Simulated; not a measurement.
# C2H2BF: a spread of methods and bases

How do the results and run time of C2H2BF respond when the settings are drawn wide?

Method: the settings change from run to run; program: unnamed code, Gaussian basis.

## Step 1: The molecule

The structure was relaxed beforehand with PBE0-D4 in a triple-zeta def2 set.

SMILES `FB1C=C1`, 6 atoms, charge 0, spin multiplicity 1.

Atoms are counted from 1 here; the program's logs count them from 0.

Bond lengths: F1–B2 1.317 Å, B2–C3 1.463 Å, B2–C4 1.463 Å, C3–C4 1.359 Å, C3–H5 1.082 Å, C4–H6 1.082 Å. Angles: F1–B2–C3 152.3°, F1–B2–C4 152.3°, C3–B2–C4 55.3°, B2–C3–C4 62.3°, B2–C3–H5 161.1°, C4–C3–H5 136.6°, B2–C4–C3 62.3°, B2–C4–H6 161.1°, C3–C4–H6 136.6°.

## Step 2: r2SCAN50/def2-SVPD

Set apart from the defaults: density fitting with def2-universal-jkfit, D4 dispersion, high accuracy.

Input file in.yaml:

```yaml
crystal:
  periodic: [false, false, false]
  atoms:
    - {symbol: F, position_ang: [-1.087755, -1.869391, 0.468079]}
    - {symbol: B, position_ang: [-0.435286, -0.761650, 0.184532]}
    - {symbol: C, position_ang: [0.788832, 0.035004, 0.096445]}
    - {symbol: C, position_ang: [-0.374904, 0.622612, -0.285636]}
    - {symbol: H, position_ang: [1.831033, 0.320806, 0.157376]}
    - {symbol: H, position_ang: [-0.679819, 1.588619, -0.666996]}
basis:
  gaussian: {orbitals: def2-SVPD, fitting: {mean_field: def2-universal-jkfit}}
hamiltonian: {xc: {name: r2SCAN50}, dispersion: d4}
accuracy: high
output: {forces: true}
```

The run is started by

```
$ dft run in.yaml --threads 2 --pin off --events-out ev --progress --plain --max-ram 4352MiB
```

The program printed (excerpt; [...] marks lines left out):

```text
Functional definition: r2SCAN50
  name "r2SCAN50"
  cite "Bursch, Neugebauer, Ehlert & Grimme, J. Chem. Phys. 156, 134105 (2022) doi:10.1063/5.0086040"
  cite "Furness, Kaplan, Ning, Perdew & Sun, J. Phys. Chem. Lett. 11, 8208 (2020) doi:10.1021/acs.jpclett.0c02405"
  cite "Furness, Kaplan, Ning, Perdew & Sun, J. Phys. Chem. Lett. 11, 9248 (2020) doi:10.1021/acs.jpclett.0c03077"
  parent r2scan
[...]
338 factors; integrals over basis functions are off by at most 2.3e-1 eV
[...]
mean field -5491.32624210 eV, -201.8025172426 hartree, gradient 3.1e-8 eV, S^2 0.000000; 0 other end points of the search recorded, 0 dependent functions left out
[...]
reference -5491.32624265 eV, -201.8025172630 hartree; 14, 14 occupied and 85, 85 virtual orbitals, 338 factors
Total energy: -5491.35078748 eV, -201.8034192686 hartree
Atom 0 at    -1.087755    -1.869391     0.468079 Å, force     0.125874     0.213516    -0.054636 eV/Å
Atom 1 at    -0.435286    -0.761650     0.184532 Å, force    -0.008000    -0.013239     0.003358 eV/Å
Atom 2 at     0.788832     0.035004     0.096445 Å, force    -0.273155     0.027768    -0.051531 eV/Å
Atom 3 at    -0.374904     0.622612    -0.285636 Å, force     0.173218    -0.197582     0.095011 eV/Å
Atom 4 at     1.831033     0.320806     0.157376 Å, force    -0.028564    -0.005339    -0.002534 eV/Å
Atom 5 at    -0.679819     1.588619    -0.666996 Å, force     0.010627    -0.025124     0.010332 eV/Å
Dipole moment:     0.226289     0.384192    -0.098341 e Å
```

Run time: 3.6 s. Hardware: 2 threads of AMD EPYC 7B13, shared host.

Largest force 0.279 eV/Å, dipole 2.19 D.

## Step 3: rPW86-PBE/def2-SVPD

This run has finite nuclei, a point charge of 0.50 e beside it, D3(BJ) with three-body dispersion.

in.yaml, as its differences from that of step 2:

```diff
@@ -10,5 +10,3 @@
 basis:
-  gaussian: {orbitals: def2-SVPD, fitting: {mean_field: def2-universal-jkfit}}
-hamiltonian: {xc: {name: r2SCAN50}, dispersion: d4}
-accuracy: high
-output: {forces: true}
+  gaussian: {orbitals: def2-SVPD, nuclear_model: gaussian, point_charges: [{charge: 0.50, position_ang: [6.488, -0.495, -0.821]}]}
+hamiltonian: {xc: {name: rPW86-PBE}, dispersion: d3bjatm}
```

Launched as before.

The program printed:

```text
Functional definition: rPW86-PBE
  name "rPW86-PBE"
  cite "Murray, Lee & Langreth, J. Chem. Theory Comput. 5, 2754 (2009) doi:10.1021/ct900365q"
  cite "Perdew, Burke & Ernzerhof, Phys. Rev. Lett. 77, 3865 (1996) doi:10.1103/PhysRevLett.77.3865"
  parent pbe
  exchange = rpw86_x
  correlation = pbe_c
810 factors; their error is unknown
mean field evaluation 1: about -5499.0836 eV, gradient 5.4e1 eV
mean field evaluation 2: about -5490.8728 eV, gradient 7.9e1 eV
mean field evaluation 4: about -5506.2420 eV, gradient 4.7e0 eV
mean field evaluation 8: about -5506.2995 eV, gradient 1.2e-1 eV
mean field evaluation 16: about -5506.2600 eV, gradient 4.1e-5 eV
mean field -5506.25995527 eV, -202.3513210790 hartree, gradient 4.1e-5 eV, S^2 0.000000; 0 other end points of the search recorded, 0 dependent functions left out
reference -5506.26005393 eV, -202.3513247049 hartree; 14, 14 occupied and 85, 85 virtual orbitals, 810 factors
Total energy: -5506.34263729 eV, -202.3543595875 hartree
```

Run time: 1.8 s. Hardware: 2 threads of AMD EPYC 7B13, shared host.

## Step 4: BLYP/def2-mTZVPP

This run has charge -1, multiplicity 2, atoms shaken by 0.08 Å, the search for lower states set to off.

Input file in.yaml:

```yaml
crystal:
  periodic: [false, false, false]
  atoms:
    - {symbol: F, position_ang: [-1.153932, -1.834788, 0.352653]}
    - {symbol: B, position_ang: [-0.453118, -0.782190, 0.266798]}
    - {symbol: C, position_ang: [0.809493, -0.081203, 0.088100]}
    - {symbol: C, position_ang: [-0.325548, 0.551928, -0.262733]}
    - {symbol: H, position_ang: [1.646111, 0.349145, 0.202699]}
    - {symbol: H, position_ang: [-0.670214, 1.602242, -0.690321]}
basis:
  gaussian: {orbitals: def2-mTZVPP}
total_charge: -1
magnetization: {spin_polarized: true, initial_magnetization: 1}
hamiltonian: {xc: {name: BLYP}}
scf: {lower_state_search: off}
output: {forces: true}
```

The command is unchanged.

The program printed (excerpt; [...] marks lines left out):

```text
Functional definition: BLYP
  name "BLYP"
  cite "Becke, Phys. Rev. A 38, 3098 (1988) doi:10.1103/PhysRevA.38.3098"
  cite "Lee, Yang & Parr, Phys. Rev. B 37, 785 (1988) doi:10.1103/PhysRevB.37.785"
[...]
810 factors; their error is unknown
[...]
mean field -5497.30118012 eV, -202.0220921648 hartree, gradient 8.1e-6 eV, S^2 0.752355; 0 other end points of the search recorded, 0 dependent functions left out
[...]
reference -5497.30147646 eV, -202.0221030550 hartree; 15, 14 occupied and 76, 77 virtual orbitals, 810 factors
Total energy: -5497.30147646 eV, -202.0221030550 hartree
Atom 0 at    -1.153932    -1.834788     0.352653 Å, force    -2.460748    -4.311357     0.693325 eV/Å
Atom 1 at    -0.453118    -0.782190     0.266798 Å, force     1.138436     3.497171    -0.687769 eV/Å
Atom 2 at     0.809493    -0.081203     0.088100 Å, force    -0.612545    -3.873921    -0.507132 eV/Å
Atom 3 at    -0.325548     0.551928    -0.262733 Å, force    -5.582049     4.391935    -1.532692 eV/Å
Atom 4 at     1.646111     0.349145     0.202699 Å, force     6.676091     2.437161     1.461250 eV/Å
Atom 5 at    -0.670214     1.602242    -0.690321 Å, force     0.840815    -2.140989     0.573018 eV/Å
Dipole moment:    -0.123893    -0.151604    -0.009506 e Å
Checks for a lower state left out: stability, starts, cluster_reference, orbital_swaps, neighbouring_geometries, increment
```

Wall time 0.9 s (2 threads of AMD EPYC 7B13, shared host).

Largest force 7.266 eV/Å, ⟨S²⟩ 0.752.

## Step 5: SPW92/aug-cc-pVDZ

This run has charge +1, multiplicity 2, density fitting with cc-pVTZ-jkfit.

Input file in.yaml:

```yaml
crystal:
  periodic: [false, false, false]
  atoms:
    - {symbol: F, position_ang: [-1.087755, -1.869391, 0.468079]}
    - {symbol: B, position_ang: [-0.435286, -0.761650, 0.184532]}
    - {symbol: C, position_ang: [0.788832, 0.035004, 0.096445]}
    - {symbol: C, position_ang: [-0.374904, 0.622612, -0.285636]}
    - {symbol: H, position_ang: [1.831033, 0.320806, 0.157376]}
    - {symbol: H, position_ang: [-0.679819, 1.588619, -0.666996]}
basis:
  gaussian: {orbitals: aug-cc-pVDZ, fitting: {mean_field: cc-pVTZ-jkfit}}
total_charge: 1
magnetization: {spin_polarized: true, initial_magnetization: 1}
hamiltonian: {xc: {name: SPW92}}
```

The command is unchanged.

The program printed:

```text
Functional definition: SPW92
  name "SPW92"
  cite "Dirac, Proc. Camb. Phil. Soc. 26, 376 (1930) doi:10.1017/S0305004100016108"
  cite "Slater, Phys. Rev. 81, 385 (1951) doi:10.1103/PhysRev.81.385"
  cite "Perdew & Wang, Phys. Rev. B 45, 13244 (1992) doi:10.1103/PhysRevB.45.13244"
  exchange = slater_x
  correlation = pw_c
376 factors; integrals over basis functions are off by at most 2.9e-1 eV
mean field evaluation 1: about -5432.6941 eV, gradient 5.4e1 eV
mean field evaluation 2: about -5412.8465 eV, gradient 9.5e1 eV
mean field evaluation 4: about -5444.4938 eV, gradient 3.7e0 eV
mean field evaluation 8: about -5444.5596 eV, gradient 5.1e-2 eV
mean field evaluation 16: about -5442.6007 eV, gradient 6.5e0 eV
mean field evaluation 32: about -5442.5074 eV, gradient 6.4e-2 eV
mean field -5444.55965437 eV, -200.0838768429 hartree, gradient 7.8e-5 eV, S^2 0.750715; 1 other end points of the search recorded, 0 dependent functions left out
reference -5444.55970232 eV, -200.0838786050 hartree; 14, 13 occupied and 96, 97 virtual orbitals, 376 factors
Total energy: -5444.55970232 eV, -200.0838786050 hartree
```

Wall time 1.5 s (2 threads of AMD EPYC 7B13, shared host).

⟨S²⟩ 0.751.

## Step 6: r2SCAN0/pcseg-2

Options: density fitting with def2-universal-jkfit, finite nuclei.

in.yaml, as its differences from that of step 5:

```diff
@@ -10,5 +10,3 @@
 basis:
-  gaussian: {orbitals: aug-cc-pVDZ, fitting: {mean_field: cc-pVTZ-jkfit}}
-total_charge: 1
-magnetization: {spin_polarized: true, initial_magnetization: 1}
-hamiltonian: {xc: {name: SPW92}}
+  gaussian: {orbitals: pcseg-2, fitting: {mean_field: def2-universal-jkfit}, nuclear_model: gaussian}
+hamiltonian: {xc: {name: r2SCAN0}}
```

Same command.

The program printed (excerpt; [...] marks lines left out):

```text
Functional definition: r2SCAN0
  name "r2SCAN0"
  cite "Bursch, Neugebauer, Ehlert & Grimme, J. Chem. Phys. 156, 134105 (2022) doi:10.1063/5.0086040"
  cite "Furness, Kaplan, Ning, Perdew & Sun, J. Phys. Chem. Lett. 11, 8208 (2020) doi:10.1021/acs.jpclett.0c02405"
  cite "Furness, Kaplan, Ning, Perdew & Sun, J. Phys. Chem. Lett. 11, 9248 (2020) doi:10.1021/acs.jpclett.0c03077"
  parent r2scan
[...]
338 factors; integrals over basis functions are off by at most 9.9e-1 eV
[...]
mean field -5497.95769965 eV, -202.0462188127 hartree, gradient 2.7e-5 eV, S^2 0.000000; 0 other end points of the search recorded, 0 dependent functions left out
reference -5497.95770903 eV, -202.0462191573 hartree; 14, 14 occupied and 134, 134 virtual orbitals, 338 factors
Total energy: -5497.95770903 eV, -202.0462191573 hartree
```

Run time: 2 s. Hardware: 2 threads of AMD EPYC 7B13, shared host.

## Step 7: revPBE0/aug-cc-pVDZ

Set apart from the defaults: density fitting with cc-pVTZ-jkfit, a point charge of 2.00 e beside it, D3(BJ) dispersion, relativity set to none.

in.yaml, as its differences from that of step 6:

```diff
@@ -10,3 +10,4 @@
 basis:
-  gaussian: {orbitals: pcseg-2, fitting: {mean_field: def2-universal-jkfit}, nuclear_model: gaussian}
-hamiltonian: {xc: {name: r2SCAN0}}
+  gaussian: {orbitals: aug-cc-pVDZ, fitting: {mean_field: cc-pVTZ-jkfit}, point_charges: [{charge: 2.00, position_ang: [4.595, 0.528, 0.508]}]}
+hamiltonian: {xc: {name: revPBE0}, dispersion: d3bj, pseudopotentials: {relativity: none}}
+output: {forces: true}
```

Same command.

The program printed (excerpt; [...] marks lines left out):

```text
Functional definition: revPBE0
  name "revPBE0"
  cite "Zhang & Yang, Phys. Rev. Lett. 80, 890 (1998) doi:10.1103/PhysRevLett.80.890"
  cite "Adamo & Barone, J. Chem. Phys. 110, 6158 (1999) doi:10.1063/1.478522"
  cite "Perdew, Burke & Ernzerhof, Phys. Rev. Lett. 77, 3865 (1996) doi:10.1103/PhysRevLett.77.3865"
[...]
376 factors; integrals over basis functions are off by at most 2.7e-1 eV
[...]
mean field -5498.37798418 eV, -202.0616639841 hartree, gradient 8.0e-5 eV, S^2 0.000000; 0 other end points of the search recorded, 0 dependent functions left out
[...]
reference -5498.37804776 eV, -202.0616663207 hartree; 14, 14 occupied and 96, 96 virtual orbitals, 376 factors
Total energy: -5498.56772407 eV, -202.0686367963 hartree
Atom 0 at    -1.087755    -1.869391     0.468079 Å, force     0.580100     0.999487    -0.257232 eV/Å
Atom 1 at    -0.435286    -0.761650     0.184532 Å, force    -1.371816    -3.959756     1.161307 eV/Å
Atom 2 at     0.788832     0.035004     0.096445 Å, force    -1.759740     1.889719    -0.925685 eV/Å
Atom 3 at    -0.374904     0.622612    -0.285636 Å, force     2.771824     1.255552    -0.008716 eV/Å
Atom 4 at     1.831033     0.320806     0.157376 Å, force     3.207134    -0.005660     0.492343 eV/Å
Atom 5 at    -0.679819     1.588619    -0.666996 Å, force    -0.807713     0.158283    -0.178901 eV/Å
Dipole moment:    -2.013849     0.034002    -0.320293 e Å
```

It took 1.1 s on 2 threads of AMD EPYC 7B13, shared host.

Largest force 4.349 eV/Å, dipole 9.80 D.

## Step 8: RPA/cc-pVDZ

Set apart from the defaults: charge +1, multiplicity 2, density fitting with cc-pVTZ-jkfit.

in.yaml, as its differences from that of step 7:

```diff
@@ -10,4 +10,6 @@
 basis:
-  gaussian: {orbitals: aug-cc-pVDZ, fitting: {mean_field: cc-pVTZ-jkfit}, point_charges: [{charge: 2.00, position_ang: [4.595, 0.528, 0.508]}]}
-hamiltonian: {xc: {name: revPBE0}, dispersion: d3bj, pseudopotentials: {relativity: none}}
-output: {forces: true}
+  gaussian: {orbitals: cc-pVDZ, fitting: {mean_field: cc-pVTZ-jkfit}}
+total_charge: 1
+magnetization: {spin_polarized: true, initial_magnetization: 1}
+hamiltonian: {xc: {name: HSE06}}
+correlation: {method: rpa}
```

Same command.

The program printed (excerpt; [...] marks lines left out):

```text
Functional definition: HSE06
  name "HSE06"
  cite "Heyd, Scuseria & Ernzerhof, J. Chem. Phys. 118, 8207 (2003) doi:10.1063/1.1564060"
  cite "Krukau, Vydrov, Izmaylov & Scuseria, J. Chem. Phys. 125, 224106 (2006) doi:10.1063/1.2404663"
  cite "Heyd & Scuseria, J. Chem. Phys. 120, 7274 (2004) doi:10.1063/1.1668634"
  cite "Ernzerhof & Perdew, J. Chem. Phys. 109, 3313 (1998) doi:10.1063/1.476928"
  cite "Perdew, Burke & Ernzerhof, Phys. Rev. Lett. 77, 3865 (1996) doi:10.1103/PhysRevLett.77.3865"
  parent pbe
[...]
  # The whole range is PBE's own exchange, as in plane waves. The composition of these papers is wPBEh.
[...]
376 factors; integrals over basis functions are off by at most 1.6e-1 eV
376 factors; integrals over basis functions are off by at most 1.8e-7 eV
[...]
mean field -5482.60099403 eV, -201.4818702903 hartree, gradient 5.3e-6 eV, S^2 0.752765; 2 other end points of the search recorded, 0 dependent functions left out
4 core orbitals not correlated: weight in the atoms' cores, before any rotation towards them, 1.000 or more for the frozen orbitals, at most 0.000 for the correlated occupied ones
reference -5459.54191288 eV, -200.6344646880 hartree; 10, 9 occupied and 52, 53 virtual orbitals, 376 factors
Total energy: -5479.20923305 eV, -201.3572253733 hartree
```

It took 1.6 s on 2 threads of AMD EPYC 7B13, shared host.

⟨S²⟩ 0.753.

## Step 9: BCCD(T)/cc-pVTZ

This run has 2 DIIS vectors, the search for lower states set to full.

in.yaml, as its differences from that of step 8:

```diff
@@ -10,6 +10,5 @@
 basis:
-  gaussian: {orbitals: cc-pVDZ, fitting: {mean_field: cc-pVTZ-jkfit}}
-total_charge: 1
-magnetization: {spin_polarized: true, initial_magnetization: 1}
-hamiltonian: {xc: {name: HSE06}}
-correlation: {method: rpa}
+  gaussian: {orbitals: cc-pVTZ}
+hamiltonian: {xc: {name: HF}}
+correlation: {method: bccd_t, diis_vectors: 2}
+scf: {lower_state_search: full}
```

The command is unchanged.

The program printed (excerpt; [...] marks lines left out):

```text
Functional definition: HF
  name "HF"
  cite "Fock, Z. Phys. 61, 126 (1930) doi:10.1007/BF01340294"
  parent pbe
[...]
865 factors; integrals over basis functions are off by at most 1.3e-3 eV
[...]
mean field -5472.06818103 eV, -201.0947965520 hartree, gradient 2.6e-6 eV, S^2 0.000000; 0 other end points of the search recorded, 0 dependent functions left out
4 core orbitals not correlated: weight in the atoms' cores, before any rotation towards them, 1.000 or more for the frozen orbitals, at most 0.000 for the correlated occupied ones
reference -5472.06818103 eV, -201.0947965520 hartree; 10, 10 occupied and 134, 134 virtual orbitals, 865 factors
second order -17.47994224 eV of doubles, -0.00000000 eV of singles
cycle   1  -17.44326071 eV  change    3.7e-2 eV  update   8.5e-2
[...]
cycle  11  -17.87328714 eV  change    1.8e-5 eV  update   7.6e-6
perturbative correction -0.78708422 eV, -0.0289248115 hartree
Total energy: -5490.72855239 eV, -201.7805525510 hartree
```

Wall time 9 s (2 threads of AMD EPYC 7B13, shared host); peak memory 0.97 GiB.

## Step 10: r2SCAN0/cc-pVDZ

Set apart from the defaults: atoms shaken by 0.08 Å, D3(BJ) dispersion.

Input file in.yaml:

```yaml
crystal:
  periodic: [false, false, false]
  atoms:
    - {symbol: F, position_ang: [-1.010180, -1.849523, 0.474610]}
    - {symbol: B, position_ang: [-0.401007, -0.713108, 0.217652]}
    - {symbol: C, position_ang: [0.798449, -0.028309, 0.025240]}
    - {symbol: C, position_ang: [-0.415986, 0.711511, -0.321211]}
    - {symbol: H, position_ang: [1.802454, 0.436753, 0.236007]}
    - {symbol: H, position_ang: [-0.581755, 1.651552, -0.576681]}
basis:
  gaussian: {orbitals: cc-pVDZ}
hamiltonian: {xc: {name: r2SCAN0}, dispersion: d3bj}
output: {forces: true}
```

The command is unchanged.

The program printed (excerpt; [...] marks lines left out):

```text
Warning: the engine holds no damping parameters fitted to this dispersion correction and functional, so the run takes those fitted to r2scan0 beside the three-body term, which d3bj leaves out (hamiltonian.dispersion, under Limitations)
Functional definition: r2SCAN0
  name "r2SCAN0"
  cite "Bursch, Neugebauer, Ehlert & Grimme, J. Chem. Phys. 156, 134105 (2022) doi:10.1063/5.0086040"
  cite "Furness, Kaplan, Ning, Perdew & Sun, J. Phys. Chem. Lett. 11, 8208 (2020) doi:10.1021/acs.jpclett.0c02405"
  cite "Furness, Kaplan, Ning, Perdew & Sun, J. Phys. Chem. Lett. 11, 9248 (2020) doi:10.1021/acs.jpclett.0c03077"
  parent r2scan
[...]
610 factors; integrals over basis functions are off by at most 1.1e-3 eV
[...]
mean field -5495.31686596 eV, -201.9491699644 hartree, gradient 1.0e-5 eV, S^2 0.000000; 0 other end points of the search recorded, 0 dependent functions left out
[...]
reference -5495.31687225 eV, -201.9491701957 hartree; 14, 14 occupied and 52, 52 virtual orbitals, 610 factors
Total energy: -5495.34118603 eV, -201.9500637107 hartree
Atom 0 at    -1.010180    -1.849523     0.474610 Å, force    -0.422799    -0.236879     0.295626 eV/Å
Atom 1 at    -0.401007    -0.713108     0.217652 Å, force    -2.339721    -0.130229    -1.013078 eV/Å
Atom 2 at     0.798449    -0.028309     0.025240 Å, force     0.925069     4.966990    -0.118572 eV/Å
Atom 3 at    -0.415986     0.711511    -0.321211 Å, force     3.567224    -8.114648     2.766348 eV/Å
Atom 4 at     1.802454     0.436753     0.236007 Å, force    -0.854331    -1.025428    -0.635149 eV/Å
Atom 5 at    -0.581755     1.651552    -0.576681 Å, force    -0.875440     4.540194    -1.295175 eV/Å
Dipole moment:     0.211572     0.399475    -0.028868 e Å
```

It took 1.1 s on 2 threads of AMD EPYC 7B13, shared host.

Largest force 9.286 eV/Å, dipole 2.18 D.

## Step 11: All runs side by side

| level | charge | multiplicity | geometry | functions | energy (eV) | time |
| --- | --- | --- | --- | --- | --- | --- |
| r2SCAN50/def2-SVPD | 0 | 1 | relaxed | 99 | -5491.351 | 3.6 s |
| rPW86-PBE/def2-SVPD | 0 | 1 | relaxed, point charge | 99 | -5506.343 | 1.8 s |
| BLYP/def2-mTZVPP | -1 | 2 | shaken | 91 | -5497.301 | 0.9 s |
| SPW92/aug-cc-pVDZ | 1 | 2 | relaxed | 110 | -5444.560 | 1.5 s |
| r2SCAN0/pcseg-2 | 0 | 1 | relaxed | 148 | -5497.958 | 2 s |
| revPBE0/aug-cc-pVDZ | 0 | 1 | relaxed, point charge | 110 | -5498.568 | 1.1 s |
| RPA/cc-pVDZ | 1 | 2 | relaxed | 66 | -5479.209 | 1.6 s |
| BCCD(T)/cc-pVTZ | 0 | 1 | relaxed | 148 | -5490.729 | 9 s |
| r2SCAN0/cc-pVDZ | 0 | 1 | shaken | 66 | -5495.341 | 1.1 s |

## Step 12: Summary of results

| quantity | value |
| --- | --- |
| runs | 9 |
| quickest | BLYP/def2-mTZVPP, 0.9 s |
| slowest | BCCD(T)/cc-pVTZ, 9 s |
| spread of total energies, same state and geometry | 7.2 eV |

BCCD(T)/cc-pVTZ took 10 times as long as BLYP/def2-mTZVPP. The jobs differ in tasks and options as well as level. Total energies at one charge and spin differ by 7 eV between levels, so only differences within one level mean anything. At the PBE0-D4/def2-TZVP geometry and in the same state, runs without warnings or point charges leave forces up to 0.28 eV/Å (r2SCAN50/def2-SVPD), against 9.3 eV/Å where the atoms were moved.
